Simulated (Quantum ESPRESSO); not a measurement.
TaRh3 under changes of volume

One of the cells (14.378 Å³/atom); the others are scaled copies at fixed shape and fractional positions:

```xyz
4
Lattice="3.8600 0.0000 0.0000 0.0000 3.8600 0.0000 0.0000 0.0000 3.8600" Properties=species:S:1:pos:R:3 pbc="T T T"
Ta    0.0000    0.0000    0.0000
Rh    1.9300    1.9300    0.0000
Rh    1.9300    0.0000    1.9300
Rh    0.0000    1.9300    1.9300
```

- Program: Quantum ESPRESSO 7.5
- Functional: r2SCAN
- Potentials or basis: SG15 PBE 1.2
- Cutoff: 1020 eV
- Density cutoff: 4082 eV
- k mesh: 3 × 3 × 3
- Occupations: fermi-dirac, width 0.05 eV
- Spin: no spin polarisation

| volume (Å³/atom) | energy over the lowest point (meV/atom) | pressure (GPa) |
| --- | --- | --- |
| 13.515 | 32.98 | 16.4 |
| 13.803 | ? | ? |
| 14.091 | 0.00 | 2.3 |
| 14.378 | 1.14 | -3.6 |
| 14.666 | 12.34 | -8.9 |
| 14.953 | 32.43 | -13.5 |
| 15.241 | 60.44 | -17.7 |

What does the run at 13.803 Å³/atom give?

Energy over the lowest point 10.13 meV/atom; pressure 9.0 GPa.

Worked out: A Birch-Murnaghan fit of order 3 (a polynomial in V^(-2/3)) to the other rows has its minimum at 14.20 Å³/atom with B0 = V·E''(V) = 296 GPa and B' = 4.8. It gives 10.11 meV/atom at 13.803 Å³/atom, against the run's 10.13, and -dE/dV = 9.0 GPa, against 9.0.

Energies are extrapolated to zero smearing.

Caveats: all runs use coarse meshes; the potentials were made for another functional, which shifts forces and pressure.

Time and hardware: 7 timed runs behind this (r2SCAN single point; inputs of 4 atoms) took 76 s to 1.9 min of wall time each (median 1.7 min), on 4 MPI ranks of Arm Neoverse V1. Launch command: `OMP_NUM_THREADS=1 mpirun -n 4 pw.x -nk 2 -in pw.in > pw.out`. The hosts were shared with other jobs, which can slow a run.
